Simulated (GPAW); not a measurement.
A run of GPAW 26.7.0 is set up as follows.

The input run.py:

```python
from ase import Atoms
from ase.calculators.mixing import SumCalculator
from ase.filters import FrechetCellFilter
from ase.io import write
from ase.optimize import BFGS
from dftd3.ase import DFTD3
from gpaw import GPAW, PW, setup_paths

setup_paths.insert(0, '.')

atoms = Atoms(['Sb', 'Sb', 'Sb', 'In'],
              cell=[[0.0, 3.794555, 3.794555],
                    [3.794555, 0.0, 3.794555],
                    [3.794555, 3.794555, 0.0]],
              scaled_positions=[[0.5, 0.5, 0.5],
                                [0.75, 0.75, 0.75],
                                [0.25, 0.25, 0.25],
                                [0.0, 0.0, 0.0]],
              pbc=True)

calc = GPAW(mode=PW(600),
            xc='PBEsol',
            kpts={'size': (5, 5, 5), 'gamma': True},
            occupations={'name': 'fermi-dirac', 'width': 0.05},
            nbands=45,
            convergence={'density': 1e-05, 'forces': 0.0001},
            maxiter=150,
            txt='gpaw.txt')
atoms.calc = SumCalculator([calc, DFTD3(method='pbesol', damping='d3zero')])
opt = BFGS(FrechetCellFilter(atoms), trajectory='relax.traj', logfile='-')
done = opt.run(fmax=0.02, steps=60)
calc.write('gs.gpw')
write('result.traj', atoms)
print('Converged:', done)
print('Cell:', atoms.cell.cellpar().round(4))
print('Volume:', round(atoms.get_volume(), 4))
print(atoms.get_scaled_positions().round(5))
```

Potentials or basis: PAW data sets generated in the run's folder for this functional, pw.

The run is started by

```console
$ gpaw-setup -f PBEsol In Sb
$ OMP_NUM_THREADS=1 python run.py
```

**Question.** Predict the relaxed cell.

**Answer.** a = 5.218 Å, b = 5.218 Å, c = 5.218 Å, α = 60.00°, β = 60.00°, γ = 60.00°.

**Question.** Estimate the band gap on the k mesh.

**Answer.** None (metal or under the smearing width).

**Question.** Estimate the space group after relaxing (to 0.05 Å).

**Answer.** Fm-3m (No. 225).

Final structure:
```xyz
4
Lattice="0.0000 3.6900 3.6900 3.6900 0.0000 3.6900 3.6900 3.6900 0.0000" Properties=species:S:1:pos:R:3 pbc="T T T"
Sb    3.6900    3.6900    3.6900
Sb    5.5350    5.5350    5.5350
Sb    1.8450    1.8450    1.8450
In    0.0000    0.0000    0.0000
```

Caveat: the real-space grid changes only in steps as the cell moves. The run has no spin-orbit coupling, so splittings on Sb are missing.

Cost: the PBEsol+D3 cell relaxation behind this (4 atoms in its input) needed 2.1 min of wall time on one thread of Arm Neoverse V2. The host was shared, so the time is rough.
